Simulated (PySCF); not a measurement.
**CH4BFO (SMILES BOCF) at M06-2X/cc-pVTZ**

What is the vertical singlet–triplet gap of CH4BFO at M06-2X/cc-pVTZ? Input form: a Python script.

The calculation is run with PySCF 2.14.0.

### Step 1. The system as given

CH4BFO has 8 atoms, charge 0, and is taken as a singlet. As SMILES, `BOCF`. The shape is that of a PBE0-D4/def2-TZVP optimisation. This is one conformer, not always the lowest.

Bond lengths: B1–O2 1.350 Å, O2–C3 1.389 Å, C3–F4 1.363 Å, B1–H5 1.201 Å, B1–H6 1.193 Å, C3–H7 1.095 Å, C3–H8 1.092 Å. Angles: B1–O2–C3 121.3°, O2–C3–F4 108.8°, O2–B1–H5 119.7°, O2–B1–H6 116.8°, O2–C3–H7 111.1°, O2–C3–H8 108.4°, F4–C3–H7 108.1°, F4–C3–H8 108.1°, H5–B1–H6 123.5°, H7–C3–H8 112.2°.

### Step 2. A single-point energy at M06-2X/cc-pVTZ

File calc.py:

```python
from pyscf import gto, dft

mol = gto.M(
    atom=[
    ('B', (-0.895600, 0.807500, 0.575700)),
    ('O', (0.208800, 0.042100, 0.704300)),
    ('C', (0.779100, -0.589900, -0.392900)),
    ('F', (0.424800, -1.906100, -0.375800)),
    ('H', (-1.369900, 0.988800, -0.512400)),
    ('H', (-1.341000, 1.283200, 1.575400)),
    ('H', (0.420500, -0.152600, -1.330500)),
    ('H', (1.865500, -0.530000, -0.299500)),
],
    spin=0,
    verbose=4,
    max_memory=1860,
    basis='cc-pvtz',
)

mf = dft.RKS(mol, xc='m06-2x')
mf.grids.level = 2
mf.conv_tol = 1e-10
mf.kernel()
if not mf.converged:
    mf = mf.newton().run(mf.mo_coeff, mf.mo_occ)

etot = mf.e_tot
print(f'total energy: {etot:.8f} hartree')
```

On the command line:

```
OMP_NUM_THREADS=1 python calc.py
```

What it wrote:

```text
PySCF version 2.14.0

[INPUT] num. atoms = 8
[INPUT] num. electrons = 32
[INPUT] charge = 0
[INPUT] spin (= nelec alpha-beta = 2S) = 0
[INPUT] symmetry False subgroup None
[INPUT] Mole.unit = angstrom
[INPUT] Symbol           X                Y                Z      unit          X                Y                Z       unit  Magmom
[INPUT]  1 B     -0.895600000000   0.807500000000   0.575700000000 AA   -1.692438717160   1.525953845586   1.087915329912 Bohr   0.0
[INPUT]  2 O      0.208800000000   0.042100000000   0.704300000000 AA    0.394574814809   0.079557469844   1.330934109531 Bohr   0.0
[INPUT]  3 C      0.779100000000  -0.589900000000  -0.392900000000 AA    1.472285623649  -1.114749440881  -0.742473394342 Bohr   0.0
[INPUT]  4 F      0.424800000000  -1.906100000000  -0.375800000000 AA    0.802755657715  -3.602006966033  -0.710159077612 Bohr   0.0
[INPUT]  5 H     -1.369900000000   0.988800000000  -0.512400000000 AA   -2.588735818042   1.868561191970  -0.968295666227 Bohr   0.0
[INPUT]  6 H     -1.341000000000   1.283200000000   1.575400000000 AA   -2.534122733042   2.424896563042   2.977074536640 Bohr   0.0
[INPUT]  7 H      0.420500000000  -0.152600000000  -1.330500000000 AA    0.794629835380  -0.288372206609  -2.514280608734 Bohr   0.0
[INPUT]  8 H      1.865500000000  -0.530000000000  -0.299500000000 AA    3.525284085376  -1.001554846019  -0.565972974307 Bohr   0.0

nuclear repulsion = 116.904373225235
number of shells = 60
number of NR pGTOs = 232
number of NR cGTOs = 176
basis = cc-pvtz
ecp = {}

******** <class 'pyscf.dft.rks.RKS'> ********
method = RKS
initial guess = minao
damping factor = 0
level_shift factor = 0
DIIS = <class 'pyscf.scf.diis.CDIIS'>
diis_start_cycle = 1
diis_space = 8
diis_damp = 0
SCF conv_tol = 1e-10
SCF conv_tol_grad = None
SCF max_cycles = 50
direct_scf = True
direct_scf_tol = 1e-13
XC library pyscf.dft.libxc version 7.0.0
    S. Lehtola, C. Steigemann, M. J.T. Oliveira, and M. A.L. Marques.,  SoftwareX 7, 1–5 (2018)
XC functionals = m06-2x
    Y. Zhao and D. G. Truhlar.,  Theor. Chem. Acc. 120, 215 (2008)
    Y. Zhao and D. G. Truhlar.,  Theor. Chem. Acc. 120, 215 (2008)
radial grids:
    Treutler-Ahlrichs [JCP 102, 346 (1995); DOI:10.1063/1.469408] (M4) radial grids

becke partition: Becke, JCP 88, 2547 (1988); DOI:10.1063/1.454033
pruning grids: <function nwchem_prune>
grids dens level: 2
symmetrized grids: False
atomic radii adjust function: <function treutler_atomic_radii_adjust>
small_rho_cutoff = 0
Set gradient conv threshold to 1e-05
Initial guess from minao.
tot grids = 66720
init E= -240.838364757327
  HOMO = -0.359450170292381  LUMO = -0.0572363503539481  gap/eV = 8.22366
cycle= 1 E= -240.370375208835  delta_E= 0.468  |g|= 0.68  |ddm|= 1.79
  HOMO = -0.346684912763036  LUMO = 0.0131150235877922  gap/eV = 9.79065
cycle= 2 E= -240.348831762534  delta_E= 0.0215  |g|= 0.823  |ddm|= 0.629
  HOMO = -0.388697739976045  LUMO = 0.0052559946942754  gap/eV = 10.72003
cycle= 3 E= -240.452565915937  delta_E= -0.104  |g|= 0.0448  |ddm|= 0.344
  HOMO = -0.385275832614575  LUMO = 0.00840089038867298  gap/eV = 10.71249
cycle= 4 E= -240.452827327871  delta_E= -0.000261  |g|= 0.0301  |ddm|= 0.0362
  HOMO = -0.387214542718294  LUMO = 0.0079596085314062  gap/eV = 10.75324
cycle= 5 E= -240.452983858892  delta_E= -0.000157  |g|= 0.00783  |ddm|= 0.0174
  HOMO = -0.387104390261397  LUMO = 0.00799297130478749  gap/eV = 10.75115
cycle= 6 E= -240.452992874383  delta_E= -9.02e-06  |g|= 0.00208  |ddm|= 0.00479
  HOMO = -0.387116314059252  LUMO = 0.00796831987648972  gap/eV = 10.75080
cycle= 7 E= -240.452993654476  delta_E= -7.8e-07  |g|= 0.00034  |ddm|= 0.00122
  HOMO = -0.387094629760407  LUMO = 0.00800883389887197  gap/eV = 10.75131
cycle= 8 E= -240.452993690901  delta_E= -3.64e-08  |g|= 6.73e-05  |ddm|= 0.000412
  HOMO = -0.387109841307979  LUMO = 0.00799492768800647  gap/eV = 10.75135
cycle= 9 E= -240.452993692511  delta_E= -1.61e-09  |g|= 2.17e-05  |ddm|= 8.78e-05
  HOMO = -0.38710690344683  LUMO = 0.00799927945151957  gap/eV = 10.75139
cycle= 10 E= -240.452993692649  delta_E= -1.38e-10  |g|= 3.19e-06  |ddm|= 2.22e-05
  HOMO = -0.387107053696285  LUMO = 0.00799920051018077  gap/eV = 10.75139
cycle= 11 E= -240.452993692654  delta_E= -4.66e-12  |g|= 6.49e-07  |ddm|= 3.81e-06
  HOMO = -0.387107046047655  LUMO = 0.00799925731992168  gap/eV = 10.75139
Extra cycle  E= -240.452993692653  delta_E= 3.41e-13  |g|= 4.32e-07  |ddm|= 6.99e-07
converged SCF energy = -240.452993692653
total energy: -240.45299369 hartree
```

It took 18 s on 1 thread of AMD EPYC 9R14 (Zen 4), shared host; peak memory 1.6 GiB.

### Step 3. The triplet at the same level

File geometry.xyz:

```xyz
8

B     -0.895600     0.807500     0.575700
O      0.208800     0.042100     0.704300
C      0.779100    -0.589900    -0.392900
F      0.424800    -1.906100    -0.375800
H     -1.369900     0.988800    -0.512400
H     -1.341000     1.283200     1.575400
H      0.420500    -0.152600    -1.330500
H      1.865500    -0.530000    -0.299500
```

File input.py:

```python
from pyscf import gto, dft

mol = gto.Mole()
mol.atom = 'geometry.xyz'
mol.verbose = 3
mol.basis = 'cc-pvtz'
mol.max_memory = 1860
mol.spin = 2
mol.build()

myscf = dft.UKS(mol, xc='m06-2x')
myscf.conv_tol = 1e-10
myscf.grids.level = 2
myscf.kernel()
if not myscf.converged:
    myscf = myscf.newton().run(myscf.mo_coeff, myscf.mo_occ)

e_final = myscf.e_tot
print(f'total energy: {e_final:.8f} hartree')
```

On the command line:

```
OMP_NUM_THREADS=1 python input.py
```

What it wrote:

```text
WARN: HOMO -0.0572363503538558 >= LUMO -0.359450170292382

WARN: HOMO -0.148505110011763 >= LUMO -0.225193505994065

WARN: HOMO -0.162068799940807 >= LUMO -0.236400375724841

WARN: HOMO -0.163272348749306 >= LUMO -0.227634479282637

WARN: HOMO -0.163320378672131 >= LUMO -0.224861939988692

WARN: HOMO -0.162772555426177 >= LUMO -0.223494910374111

WARN: HOMO -0.163019127236089 >= LUMO -0.223459868858791

WARN: HOMO -0.162870263118268 >= LUMO -0.223271185193012

WARN: HOMO -0.162693040043223 >= LUMO -0.223154694806331

WARN: HOMO -0.16263424135072 >= LUMO -0.223208730513644

WARN: HOMO -0.162594988731987 >= LUMO -0.223188843627591

WARN: HOMO -0.162604356103104 >= LUMO -0.223195347084324

WARN: HOMO -0.162603882686907 >= LUMO -0.223194156521149

WARN: HOMO -0.162605056257856 >= LUMO -0.223191911224546

WARN: HOMO -0.162606416909561 >= LUMO -0.223192883769896

WARN: HOMO -0.162606567109515 >= LUMO -0.223193182151261

WARN: HOMO -0.162606071262006 >= LUMO -0.223193061682041

converged SCF energy = -240.226180157939  <S^2> = 2.0065611  2S+1 = 3.0043709
total energy: -240.22618016 hartree
```

Wall time 42 s (1 thread of AMD EPYC 9R14 (Zen 4), shared host); peak memory 1.6 GiB.

### Step 4. Outcome

At M06-2X/cc-pVTZ:

| quantity | value |
| --- | --- |
| singlet: total energy | -240.45299 Eh |
| singlet: dipole moment | 1.78 D |
| singlet: HOMO energy | -10.53 eV |
| singlet: LUMO energy | 0.22 eV |
| singlet: HOMO–LUMO gap | 10.75 eV |
| triplet: total energy | -240.22618 Eh |
| triplet: dipole moment | 1.86 D |
| triplet: HOMO energy (highest over α and β) | -4.42 eV |
| triplet: ⟨S²⟩ | 2.007 |
| vertical energy of the triplet above the singlet | 6.172 eV |

**Reading.** At this shape the triplet lies 6.17 eV (595 kJ/mol) above the singlet. Mulliken charges (singlet) run from -0.21 on F4 to +0.23 on C3.
